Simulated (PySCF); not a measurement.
# FrBr at other levels of theory

What do other methods print for FrBr?

Method: each script names its method and basis; program: PySCF 2.14.0.

4 further runs of the same task are left out: 1 for a known fault of the program, 3 that didn't finish.

## 1. The system as given

FrBr: 2 atoms, charge 0, spin multiplicity 1.

Bond lengths: Fr1–Br2 3.242 Å.

## 2. The run that the others are compared with

Input file input.py:

```python
from pyscf import gto, scf, mp

mol = gto.M(
    atom='Fr 0 0 0; Br 0 0 3.242',
    basis='crenbl',
    ecp={'Fr': 'crenbl', 'Br': 'crenbl'},
    charge=0,
    spin=0,
    verbose=4,
)
mf = scf.RHF(mol)
mf.kernel()
mp.MP2(mf).kernel()
mf.dip_moment()
print('orbital energies (hartree):', mf.mo_energy[..., max(0, mol.nelec[1]-3):mol.nelec[0]+3].round(4))
```

Run with:

```console
$ python input.py
```

The log of the run (excerpt; [...] marks lines left out):

```text
[lines on the frontier levels of each cycle are left out]
PySCF version 2.14.0

[INPUT] verbose = 4
[INPUT] num. atoms = 2
[INPUT] num. electrons = 26
[INPUT] charge = 0
[INPUT] spin (= nelec alpha-beta = 2S) = 0
[INPUT] symmetry False subgroup None
[INPUT] Mole.unit = angstrom
[INPUT] Symbol           X                Y                Z      unit          X                Y                Z       unit  Magmom
[INPUT]  1 Fr     0.000000000000   0.000000000000   0.000000000000 AA    0.000000000000   0.000000000000   0.000000000000 Bohr   0.0
[INPUT]  2 Br     0.000000000000   0.000000000000   3.242000000000 AA    0.000000000000   0.000000000000   6.126492095840 Bohr   0.0

nuclear repulsion = 24.9735081032573
number of shells = 24
number of NR pGTOs = 72
number of NR cGTOs = 72
basis = crenbl
ecp = {'Fr': 'crenbl', 'Br': 'crenbl'}

******** <class 'pyscf.scf.hf.RHF'> ********
method = RHF
initial guess = minao
damping factor = 0
level_shift factor = 0
DIIS = <class 'pyscf.scf.diis.CDIIS'>
diis_start_cycle = 1
diis_space = 8
diis_damp = 0
SCF conv_tol = 1e-09
SCF conv_tol_grad = None
SCF max_cycles = 50
direct_scf = True
direct_scf_tol = 1e-13
Set gradient conv threshold to 3.16228e-05
Initial guess from minao.
init E= -145.816597500459
cycle= 1 E= -172.042939651609  delta_E= -26.2  |g|= 1.14  |ddm|= 48.4
cycle= 2 E= -172.112812126549  delta_E= -0.0699  |g|= 0.269  |ddm|= 5.27
cycle= 3 E= -172.116512590214  delta_E= -0.0037  |g|= 0.0453  |ddm|= 0.899
cycle= 4 E= -172.116699586674  delta_E= -0.000187  |g|= 0.00456  |ddm|= 0.314
cycle= 5 E= -172.116709774488  delta_E= -1.02e-05  |g|= 0.00141  |ddm|= 0.0599
cycle= 6 E= -172.116710503815  delta_E= -7.29e-07  |g|= 0.00017  |ddm|= 0.00891
cycle= 7 E= -172.116710534173  delta_E= -3.04e-08  |g|= 3.82e-05  |ddm|= 0.00238
cycle= 8 E= -172.116710535575  delta_E= -1.4e-09  |g|= 8.86e-06  |ddm|= 0.000359
cycle= 9 E= -172.116710535671  delta_E= -9.57e-11  |g|= 1.62e-06  |ddm|= 0.00014
Extra cycle  E= -172.116710535675  delta_E= -3.67e-12  |g|= 6.54e-07  |ddm|= 1.39e-05
converged SCF energy = -172.116710535675

******** <class 'pyscf.mp.mp2.RMP2'> ********
nocc = 13, nmo = 72
E(RMP2) = -172.517263641582  E_corr = -0.40055310590679
E(SCS-RMP2) = -172.487526780233  E_corr = -0.370816244557854
E_corr(same-spin) = -0.126747095227262
E_corr(oppo-spin) = -0.273806010679528
Dipole moment(X, Y, Z, Debye): -0.00000, -0.00000, -12.33818
orbital energies (hartree): [-0.3015 -0.2972 -0.2972 -0.0024  0.0255  0.0255]
```

Run time: 1.4 s. Hardware: 1 thread, shared host.

In short: E(SCF) = -172.116711 Eh, 9 cycles, E(MP2) − E(SCF) = -0.40055 Eh, μ = 12.34 D (of the SCF density).

The bond length is a typed value, not an optimised one.

## 3. Pbe0 (RKS)

Run 1 changes functional: none (Hartree–Fock) → pbe0; SCF type: RHF → RKS; step after the SCF: mp2 → analyze.

Edit input.py of step 2 so:

```diff
@@ -1,2 +1,2 @@
-from pyscf import gto, scf, mp
+from pyscf import gto, dft
 
@@ -10,5 +10,5 @@
 )
-mf = scf.RHF(mol)
+mf = dft.RKS(mol, xc='pbe0')
 mf.kernel()
-mp.MP2(mf).kernel()
+mf.mulliken_pop()
 mf.dip_moment()
```

Run with:

```console
$ python input.py
```

The log of the run:

```text
PySCF version 2.14.0

[INPUT] verbose = 4
[INPUT] num. atoms = 2
[INPUT] num. electrons = 26
[INPUT] charge = 0
[INPUT] spin (= nelec alpha-beta = 2S) = 0
[INPUT] symmetry False subgroup None
[INPUT] Mole.unit = angstrom
[INPUT] Symbol           X                Y                Z      unit          X                Y                Z       unit  Magmom
[INPUT]  1 Fr     0.000000000000   0.000000000000   0.000000000000 AA    0.000000000000   0.000000000000   0.000000000000 Bohr   0.0
[INPUT]  2 Br     0.000000000000   0.000000000000   3.242000000000 AA    0.000000000000   0.000000000000   6.126492095840 Bohr   0.0

nuclear repulsion = 24.9735081032573
number of shells = 24
number of NR pGTOs = 72
number of NR cGTOs = 72
basis = crenbl
ecp = {'Fr': 'crenbl', 'Br': 'crenbl'}

******** <class 'pyscf.dft.rks.RKS'> ********
method = RKS
initial guess = minao
damping factor = 0
level_shift factor = 0
DIIS = <class 'pyscf.scf.diis.CDIIS'>
diis_start_cycle = 1
diis_space = 8
diis_damp = 0
SCF conv_tol = 1e-09
SCF conv_tol_grad = None
SCF max_cycles = 50
direct_scf = True
direct_scf_tol = 1e-13
XC library pyscf.dft.libxc version 7.0.0
    S. Lehtola, C. Steigemann, M. J.T. Oliveira, and M. A.L. Marques.,  SoftwareX 7, 1–5 (2018)
XC functionals = pbe0
    C. Adamo and V. Barone.,  J. Chem. Phys. 110, 6158 (1999)
    M. Ernzerhof and G. E. Scuseria.,  J. Chem. Phys. 110, 5029 (1999)
radial grids:
    Treutler-Ahlrichs [JCP 102, 346 (1995); DOI:10.1063/1.469408] (M4) radial grids

becke partition: Becke, JCP 88, 2547 (1988); DOI:10.1063/1.454033
pruning grids: <function nwchem_prune>
grids dens level: 3
symmetrized grids: False
atomic radii adjust function: <function treutler_atomic_radii_adjust>
small_rho_cutoff = 0
Set gradient conv threshold to 3.16228e-05
Initial guess from minao.
tot grids = 46664
init E= -149.314167438776
  HOMO = -0.498025456853134  LUMO = -0.18657732481184  gap/eV = 8.47494
cycle= 1 E= -174.986723213825  delta_E= -25.7  |g|= 0.726  |ddm|= 44.5
  HOMO = -0.0918108228114955  LUMO = -0.0478705489383895  gap/eV = 1.19568
cycle= 2 E= -174.9858787925  delta_E= 0.000844  |g|= 0.499  |ddm|= 3.68
  HOMO = -0.251725839208395  LUMO = -0.04884761420201  gap/eV = 5.52060
cycle= 3 E= -175.071776989327  delta_E= -0.0859  |g|= 0.168  |ddm|=  2.7
  HOMO = -0.204107782537099  LUMO = -0.0529941391428617  gap/eV = 4.11201
cycle= 4 E= -175.080991481618  delta_E= -0.00921  |g|= 0.0167  |ddm|= 0.716
  HOMO = -0.200251876625263  LUMO = -0.053362792945995  gap/eV = 3.99706
cycle= 5 E= -175.081039139283  delta_E= -4.77e-05  |g|= 0.00295  |ddm|= 0.14
  HOMO = -0.200616045964236  LUMO = -0.0527327308772634  gap/eV = 4.02411
cycle= 6 E= -175.081042405199  delta_E= -3.27e-06  |g|= 0.000445  |ddm|= 0.0264
  HOMO = -0.200761217502613  LUMO = -0.0526898713521504  gap/eV = 4.02923
cycle= 7 E= -175.081042505591  delta_E= -1e-07  |g|= 4.36e-05  |ddm|= 0.00538
  HOMO = -0.200752587097361  LUMO = -0.0526831449326619  gap/eV = 4.02917
cycle= 8 E= -175.081042507102  delta_E= -1.51e-09  |g|= 1.99e-05  |ddm|= 0.00032
  HOMO = -0.200750685064414  LUMO = -0.0526826106738514  gap/eV = 4.02914
cycle= 9 E= -175.081042507243  delta_E= -1.41e-10  |g|= 3.4e-06  |ddm|= 0.00012
  HOMO = -0.200748634300026  LUMO = -0.0526822539586793  gap/eV = 4.02909
Extra cycle  E= -175.08104250725  delta_E= -6.25e-12  |g|= 2.65e-06  |ddm|= 1.9e-05
converged SCF energy = -175.08104250725
 ** Mulliken pop  **
pop of  0 Fr 6s          -2.30367
pop of  0 Fr 7s           3.54906
pop of  0 Fr 8s          -0.82253
pop of  0 Fr 9s           1.61147
pop of  0 Fr 10s          0.03870
pop of  0 Fr 6px         -0.28070
pop of  0 Fr 6py         -0.28070
pop of  0 Fr 6pz         -0.28402
pop of  0 Fr 7px          1.20857
pop of  0 Fr 7py          1.20857
pop of  0 Fr 7pz          1.22048
pop of  0 Fr 8px          1.03485
pop of  0 Fr 8py          1.03485
pop of  0 Fr 8pz          1.02859
pop of  0 Fr 9px          0.05095
pop of  0 Fr 9py          0.05095
pop of  0 Fr 9pz          0.05034
pop of  0 Fr 10px         0.00770
pop of  0 Fr 10py         0.00770
pop of  0 Fr 10pz         0.00250
pop of  0 Fr 6dxy         0.00000
pop of  0 Fr 6dyz        -0.00103
pop of  0 Fr 6dz^2       -0.00529
pop of  0 Fr 6dxz        -0.00103
pop of  0 Fr 6dx2-y2      0.00000
pop of  0 Fr 7dxy        -0.00000
pop of  0 Fr 7dyz         0.00168
pop of  0 Fr 7dz^2        0.00872
pop of  0 Fr 7dxz         0.00168
pop of  0 Fr 7dx2-y2     -0.00000
pop of  0 Fr 8dxy         0.00000
pop of  0 Fr 8dyz         0.02955
pop of  0 Fr 8dz^2        0.08632
pop of  0 Fr 8dxz         0.02955
pop of  0 Fr 8dx2-y2      0.00000
pop of  0 Fr 9dxy         0.00000
pop of  0 Fr 9dyz         0.03969
pop of  0 Fr 9dz^2        0.00654
pop of  0 Fr 9dxz         0.03969
pop of  0 Fr 9dx2-y2      0.00000
pop of  1 Br 4s          -0.43950
pop of  1 Br 5s           1.23495
pop of  1 Br 6s           1.18178
pop of  1 Br 4px         -0.02908
pop of  1 Br 4py         -0.02908
pop of  1 Br 4pz         -0.02876
pop of  1 Br 5px          0.89259
pop of  1 Br 5py          0.89259
pop of  1 Br 5pz          0.88461
pop of  1 Br 6px          1.04527
pop of  1 Br 6py          1.04527
pop of  1 Br 6pz          0.98003
pop of  1 Br 3dxy         0.03210
pop of  1 Br 3dyz         0.03209
pop of  1 Br 3dz^2        0.03208
pop of  1 Br 3dxz         0.03209
pop of  1 Br 3dx2-y2      0.03210
pop of  1 Br 4dxy         0.38504
pop of  1 Br 4dyz         0.38495
pop of  1 Br 4dz^2        0.38484
pop of  1 Br 4dxz         0.38495
pop of  1 Br 4dx2-y2      0.38504
pop of  1 Br 5dxy         0.99795
pop of  1 Br 5dyz         0.99776
pop of  1 Br 5dz^2        0.99754
pop of  1 Br 5dxz         0.99776
pop of  1 Br 5dx2-y2      0.99795
pop of  1 Br 6dxy         0.58492
pop of  1 Br 6dyz         0.58516
pop of  1 Br 6dz^2        0.58523
pop of  1 Br 6dxz         0.58516
pop of  1 Br 6dx2-y2      0.58492
 ** Mulliken atomic charges  **
charge of    0Fr =      0.63028
charge of    1Br =     -0.63028
Dipole moment(X, Y, Z, Debye): -0.00000,  0.00000, -11.36111
orbital energies (hartree): [-0.2072 -0.2007 -0.2007 -0.0527 -0.0041 -0.0041]
```

Run time: 2.8 s. Hardware: 1 thread, shared host.

This run: E(SCF) = -175.081043 Eh, 9 cycles, μ = 11.36 D.

## 4. Frequency run

Run 2 changes step after the SCF: mp2 → frequency.

Edit input.py of step 2 so:

```diff
@@ -1,2 +1,3 @@
-from pyscf import gto, scf, mp
+from pyscf import gto, scf
+from pyscf.hessian import thermo
 
@@ -12,3 +13,4 @@
 mf.kernel()
-mp.MP2(mf).kernel()
+hess = mf.Hessian().kernel()
+print('wavenumber (cm^-1) =', thermo.harmonic_analysis(mol, hess)['freq_wavenumber'].round(1))
 mf.dip_moment()
```

Run with:

```console
$ python input.py
```

The log of the run (excerpt; [...] marks lines left out):

```text
[lines on the frontier levels of each cycle are left out]
PySCF version 2.14.0

[INPUT] verbose = 4
[INPUT] num. atoms = 2
[INPUT] num. electrons = 26
[INPUT] charge = 0
[INPUT] spin (= nelec alpha-beta = 2S) = 0
[INPUT] symmetry False subgroup None
[INPUT] Mole.unit = angstrom
[INPUT] Symbol           X                Y                Z      unit          X                Y                Z       unit  Magmom
[INPUT]  1 Fr     0.000000000000   0.000000000000   0.000000000000 AA    0.000000000000   0.000000000000   0.000000000000 Bohr   0.0
[INPUT]  2 Br     0.000000000000   0.000000000000   3.242000000000 AA    0.000000000000   0.000000000000   6.126492095840 Bohr   0.0

nuclear repulsion = 24.9735081032573
number of shells = 24
number of NR pGTOs = 72
number of NR cGTOs = 72
basis = crenbl
ecp = {'Fr': 'crenbl', 'Br': 'crenbl'}

******** <class 'pyscf.scf.hf.RHF'> ********
method = RHF
initial guess = minao
damping factor = 0
level_shift factor = 0
DIIS = <class 'pyscf.scf.diis.CDIIS'>
diis_start_cycle = 1
diis_space = 8
diis_damp = 0
SCF conv_tol = 1e-09
SCF conv_tol_grad = None
SCF max_cycles = 50
direct_scf = True
direct_scf_tol = 1e-13
Set gradient conv threshold to 3.16228e-05
Initial guess from minao.
init E= -145.816597500459
cycle= 1 E= -172.042939651609  delta_E= -26.2  |g|= 1.14  |ddm|= 48.4
cycle= 2 E= -172.112812126549  delta_E= -0.0699  |g|= 0.269  |ddm|= 5.27
cycle= 3 E= -172.116512590214  delta_E= -0.0037  |g|= 0.0453  |ddm|= 0.899
cycle= 4 E= -172.116699586674  delta_E= -0.000187  |g|= 0.00456  |ddm|= 0.314
cycle= 5 E= -172.116709774488  delta_E= -1.02e-05  |g|= 0.00141  |ddm|= 0.0599
cycle= 6 E= -172.116710503815  delta_E= -7.29e-07  |g|= 0.00017  |ddm|= 0.00891
cycle= 7 E= -172.116710534173  delta_E= -3.04e-08  |g|= 3.82e-05  |ddm|= 0.00238
cycle= 8 E= -172.116710535575  delta_E= -1.4e-09  |g|= 8.86e-06  |ddm|= 0.000359
cycle= 9 E= -172.116710535671  delta_E= -9.57e-11  |g|= 1.62e-06  |ddm|= 0.00014
Extra cycle  E= -172.116710535675  delta_E= -3.67e-12  |g|= 6.54e-07  |ddm|= 1.39e-05
converged SCF energy = -172.116710535675
wavenumber (cm^-1) = [134.2]
Dipole moment(X, Y, Z, Debye): -0.00000, -0.00000, -12.33818
orbital energies (hartree): [-0.3015 -0.2972 -0.2972 -0.0024  0.0255  0.0255]
```

Run time: 9.9 s. Hardware: 1 thread, shared host.

Result: E(SCF) = -172.116711 Eh (no change), 9 cycles, μ = 12.34 D, wavenumbers 134 cm⁻¹.

The bond length is a typed value, not an optimised one, so the wavenumber is not that of the minimum.

## 5. M06l (RKS)

Run 3 changes functional: none (Hartree–Fock) → m06l; SCF type: RHF → RKS; step after the SCF: mp2 → analyze.

Edit input.py of step 2 so:

```diff
@@ -1,2 +1,2 @@
-from pyscf import gto, scf, mp
+from pyscf import gto, dft
 
@@ -10,5 +10,5 @@
 )
-mf = scf.RHF(mol)
+mf = dft.RKS(mol, xc='m06l')
 mf.kernel()
-mp.MP2(mf).kernel()
+mf.mulliken_pop()
 mf.dip_moment()
```

Run with:

```console
$ python input.py
```

The log of the run:

```text
PySCF version 2.14.0

[INPUT] verbose = 4
[INPUT] num. atoms = 2
[INPUT] num. electrons = 26
[INPUT] charge = 0
[INPUT] spin (= nelec alpha-beta = 2S) = 0
[INPUT] symmetry False subgroup None
[INPUT] Mole.unit = angstrom
[INPUT] Symbol           X                Y                Z      unit          X                Y                Z       unit  Magmom
[INPUT]  1 Fr     0.000000000000   0.000000000000   0.000000000000 AA    0.000000000000   0.000000000000   0.000000000000 Bohr   0.0
[INPUT]  2 Br     0.000000000000   0.000000000000   3.242000000000 AA    0.000000000000   0.000000000000   6.126492095840 Bohr   0.0

nuclear repulsion = 24.9735081032573
number of shells = 24
number of NR pGTOs = 72
number of NR cGTOs = 72
basis = crenbl
ecp = {'Fr': 'crenbl', 'Br': 'crenbl'}

******** <class 'pyscf.dft.rks.RKS'> ********
method = RKS
initial guess = minao
damping factor = 0
level_shift factor = 0
DIIS = <class 'pyscf.scf.diis.CDIIS'>
diis_start_cycle = 1
diis_space = 8
diis_damp = 0
SCF conv_tol = 1e-09
SCF conv_tol_grad = None
SCF max_cycles = 50
direct_scf = True
direct_scf_tol = 1e-13
XC library pyscf.dft.libxc version 7.0.0
    S. Lehtola, C. Steigemann, M. J.T. Oliveira, and M. A.L. Marques.,  SoftwareX 7, 1–5 (2018)
XC functionals = m06l
    Y. Zhao and D. G. Truhlar.,  J. Chem. Phys. 125, 194101 (2006)
    Y. Zhao and D. G. Truhlar.,  J. Chem. Phys. 125, 194101 (2006)
    Y. Zhao and D. G. Truhlar.,  Theor. Chem. Acc. 120, 215 (2008)
radial grids:
    Treutler-Ahlrichs [JCP 102, 346 (1995); DOI:10.1063/1.469408] (M4) radial grids

becke partition: Becke, JCP 88, 2547 (1988); DOI:10.1063/1.454033
pruning grids: <function nwchem_prune>
grids dens level: 3
symmetrized grids: False
atomic radii adjust function: <function treutler_atomic_radii_adjust>
small_rho_cutoff = 0
Set gradient conv threshold to 3.16228e-05
Initial guess from minao.
tot grids = 46664
init E= -148.942853922239
  HOMO = -0.485461560908485  LUMO = -0.203636184458516  gap/eV = 7.66886
cycle= 1 E= -174.390167940109  delta_E= -25.4  |g|= 0.774  |ddm|= 37.8
  HOMO = -0.0486214710005839  LUMO = -0.0387179973628422  gap/eV = 0.26949
cycle= 2 E= -173.812114984795  delta_E= 0.578  |g|= 1.13  |ddm|= 6.05
  HOMO = -0.278881914847012  LUMO = -0.0504398760181664  gap/eV = 6.21622
cycle= 3 E= -174.479360005769  delta_E= -0.667  |g|= 0.326  |ddm|= 4.13
  HOMO = -0.185914856151186  LUMO = -0.0585220623312033  gap/eV = 3.46653
cycle= 4 E= -174.517414110631  delta_E= -0.0381  |g|= 0.0489  |ddm|= 1.57
  HOMO = -0.160546766890518  LUMO = -0.0561730967704532  gap/eV = 2.84015
cycle= 5 E= -174.518364884442  delta_E= -0.000951  |g|= 0.011  |ddm|= 0.814
  HOMO = -0.161471691815069  LUMO = -0.0520547884395071  gap/eV = 2.97739
cycle= 6 E= -174.518403308379  delta_E= -3.84e-05  |g|= 0.00313  |ddm|= 0.0871
  HOMO = -0.1617540999337  LUMO = -0.0524338802442554  gap/eV = 2.97475
cycle= 7 E= -174.518405732654  delta_E= -2.42e-06  |g|= 0.000586  |ddm|= 0.0304
  HOMO = -0.161835185011472  LUMO = -0.0525882993562252  gap/eV = 2.97276
cycle= 8 E= -174.518405821492  delta_E= -8.88e-08  |g|= 0.000255  |ddm|= 0.00333
  HOMO = -0.161833012533289  LUMO = -0.0525986360060591  gap/eV = 2.97242
cycle= 9 E= -174.518405841187  delta_E= -1.97e-08  |g|= 2.1e-05  |ddm|= 0.00119
  HOMO = -0.161835496604205  LUMO = -0.0525842848087978  gap/eV = 2.97288
cycle= 10 E= -174.518405841441  delta_E= -2.55e-10  |g|= 3.44e-06  |ddm|= 0.000178
  HOMO = -0.161834280454735  LUMO = -0.0525866746818555  gap/eV = 2.97278
Extra cycle  E= -174.518405841444  delta_E= -2.87e-12  |g|= 2.56e-06  |ddm|= 5.82e-05
converged SCF energy = -174.518405841444
 ** Mulliken pop  **
pop of  0 Fr 6s          -2.31827
pop of  0 Fr 7s           3.59129
pop of  0 Fr 8s          -0.96998
pop of  0 Fr 9s           1.73276
pop of  0 Fr 10s          0.03106
pop of  0 Fr 6px         -0.27837
pop of  0 Fr 6py         -0.27837
pop of  0 Fr 6pz         -0.28410
pop of  0 Fr 7px          1.19393
pop of  0 Fr 7py          1.19393
pop of  0 Fr 7pz          1.21874
pop of  0 Fr 8px          1.06631
pop of  0 Fr 8py          1.06631
pop of  0 Fr 8pz          1.03419
pop of  0 Fr 9px          0.02228
pop of  0 Fr 9py          0.02228
pop of  0 Fr 9pz          0.03799
pop of  0 Fr 10px         0.01219
pop of  0 Fr 10py         0.01219
pop of  0 Fr 10pz         0.00364
pop of  0 Fr 6dxy         0.00000
pop of  0 Fr 6dyz        -0.00131
pop of  0 Fr 6dz^2       -0.00608
pop of  0 Fr 6dxz        -0.00131
pop of  0 Fr 6dx2-y2      0.00000
pop of  0 Fr 7dxy        -0.00000
pop of  0 Fr 7dyz         0.00215
pop of  0 Fr 7dz^2        0.01014
pop of  0 Fr 7dxz         0.00215
pop of  0 Fr 7dx2-y2     -0.00000
pop of  0 Fr 8dxy         0.00000
pop of  0 Fr 8dyz         0.03129
pop of  0 Fr 8dz^2        0.08361
pop of  0 Fr 8dxz         0.03129
pop of  0 Fr 8dx2-y2      0.00000
pop of  0 Fr 9dxy         0.00000
pop of  0 Fr 9dyz         0.03299
pop of  0 Fr 9dz^2        0.00516
pop of  0 Fr 9dxz         0.03299
pop of  0 Fr 9dx2-y2      0.00000
pop of  1 Br 4s          -0.42832
pop of  1 Br 5s           1.18765
pop of  1 Br 6s           1.22447
pop of  1 Br 4px         -0.02875
pop of  1 Br 4py         -0.02875
pop of  1 Br 4pz         -0.02876
pop of  1 Br 5px          0.88009
pop of  1 Br 5py          0.88009
pop of  1 Br 5pz          0.88184
pop of  1 Br 6px          1.06723
pop of  1 Br 6py          1.06723
pop of  1 Br 6pz          0.99334
pop of  1 Br 3dxy         0.03150
pop of  1 Br 3dyz         0.03149
pop of  1 Br 3dz^2        0.03148
pop of  1 Br 3dxz         0.03149
pop of  1 Br 3dx2-y2      0.03150
pop of  1 Br 4dxy         0.38150
pop of  1 Br 4dyz         0.38141
pop of  1 Br 4dz^2        0.38129
pop of  1 Br 4dxz         0.38141
pop of  1 Br 4dx2-y2      0.38150
pop of  1 Br 5dxy         1.00643
pop of  1 Br 5dyz         1.00623
pop of  1 Br 5dz^2        1.00599
pop of  1 Br 5dxz         1.00623
pop of  1 Br 5dx2-y2      1.00643
pop of  1 Br 6dxy         0.58057
pop of  1 Br 6dyz         0.58083
pop of  1 Br 6dz^2        0.58090
pop of  1 Br 6dxz         0.58083
pop of  1 Br 6dx2-y2      0.58058
 ** Mulliken atomic charges  **
charge of    0Fr =      0.66692
charge of    1Br =     -0.66692
Dipole moment(X, Y, Z, Debye):  0.00000, -0.00000, -11.45976
orbital energies (hartree): [-0.1683 -0.1618 -0.1618 -0.0526 -0.014  -0.014 ]
```

Wall time 5.1 s (1 thread, shared host).

This run: E(SCF) = -174.518406 Eh, 10 cycles, μ = 11.46 D.

[end of part 1 of 2]
